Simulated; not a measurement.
Geometry optimisation, DFT r2SCAN, scalar-relativistic, plane waves, PAW.

input.yaml

```yaml
crystal:
  lattice:
    - [6.683823, 0.0, 0.0]
    - [0.0, 5.465105, 0.0]
    - [0.0, 0.0, 17.823634]
  atoms:
    - { symbol: Zr, position: [0.0, 0.7657673, 0.05610528] }
    - { symbol: Zr, position: [0.25, 0.2347302, 0.11023155] }
    - { symbol: H, position: [0.0, 0.38767991, 0.05610528] }
    - { symbol: C, position: [0.0, 0.99582142, 0.16435781] }
    - { symbol: Zr, position: [0.25, 0.7657673, 0.21848408] }
    - { symbol: Zr, position: [0.0, 0.2347302, 0.27261034] }
    - { symbol: H, position: [0.25, 0.38767991, 0.21848408] }
    - { symbol: C, position: [0.25, 0.99582142, 0.32673661] }
    - { symbol: Zr, position: [0.49999999, 0.7657673, 0.05610528] }
    - { symbol: Zr, position: [0.74999999, 0.2347302, 0.11023155] }
    - { symbol: H, position: [0.49999999, 0.38767991, 0.05610528] }
    - { symbol: C, position: [0.49999999, 0.99582142, 0.16435781] }
    - { symbol: Zr, position: [0.74999999, 0.7657673, 0.21848408] }
    - { symbol: Zr, position: [0.49999999, 0.2347302, 0.27261034] }
    - { symbol: H, position: [0.74999999, 0.38767991, 0.21848408] }
    - { symbol: C, position: [0.74999999, 0.99582142, 0.32673661] }
    - { symbol: C, position: [0.74999999, 0.15509397, 0.39855137] }
basis:
  ecutwfc: 500.0
kpoints:
  mp_grid: { grid: [3, 3, 1] }
hamiltonian:
  xc: r2scan
scf:
  occupations: { method: gaussian, width: 0.05 }
  lower_state_search: "off"
relax:
  f_tol: 0.03
  max_steps: 60
  adjacent_minimum: "off"
  constraints: [{ sites: [0, 2, 8, 10] }]
output:
  write_density: true
  write_potential: true
  elf: true
  volumetric_format: npy
```

Command:

```bash
$ dft run input.yaml --threads 4 --pin off --max-ram 10240MiB --backend cpu --events-out ev --progress --plain --runs-dir out
```

**Question.** Where does it end, and by what steps?

**Answer.** It converged. Limits of this set-up: coarse k mesh, thin slab, slab without dipole correction, a typed lattice constant that wasn't relaxed here. After 11 steps the energy has fallen by 3.675 eV; C17 moved furthest, 0.85 Å.

```csv
step,energy less start (eV),largest force component (eV/Å),accepted
0,0.0000,7.366,yes
1,-2.3181,4.901,yes
2,-2.8825,3.892,yes
3,-3.3625,1.128,yes
4,-3.5851,1.084,yes
5,-3.6477,0.422,yes
6,-3.6648,0.154,yes
7,-3.6710,0.149,yes
8,-3.6728,0.072,yes
9,-3.6740,0.071,yes
10,-3.6745,0.040,yes
11,-3.6747,0.015,yes
```

```xyz
17
Lattice="6.6838 0.0000 0.0000 0.0000 5.4651 0.0000 0.0000 0.0000 17.8236" Properties=species:S:1:pos:R:3
Zr 0.000 4.185 1.000
Zr 1.671 1.342 1.999
H 0.000 2.119 1.000
C 0.015 5.388 2.860
Zr 1.671 4.069 3.758
Zr 0.035 0.933 4.941
H 1.671 2.036 4.126
C 1.671 5.226 5.467
Zr 3.342 4.185 1.000
Zr 5.013 1.351 2.036
H 3.342 2.119 1.000
C 3.326 5.388 2.860
Zr 5.013 4.050 3.565
Zr 3.307 0.933 4.941
H 5.013 1.979 3.973
C 5.013 4.845 5.626
C 5.013 0.439 6.358
```

Whether the end is a true minimum wasn't checked by a vibrational analysis.

Time of the run: 2.7 min on 4 threads of Intel(R) Xeon(R) Platinum 8488C (Sapphire Rapids), on a shared host, peak memory 2.4 GiB.
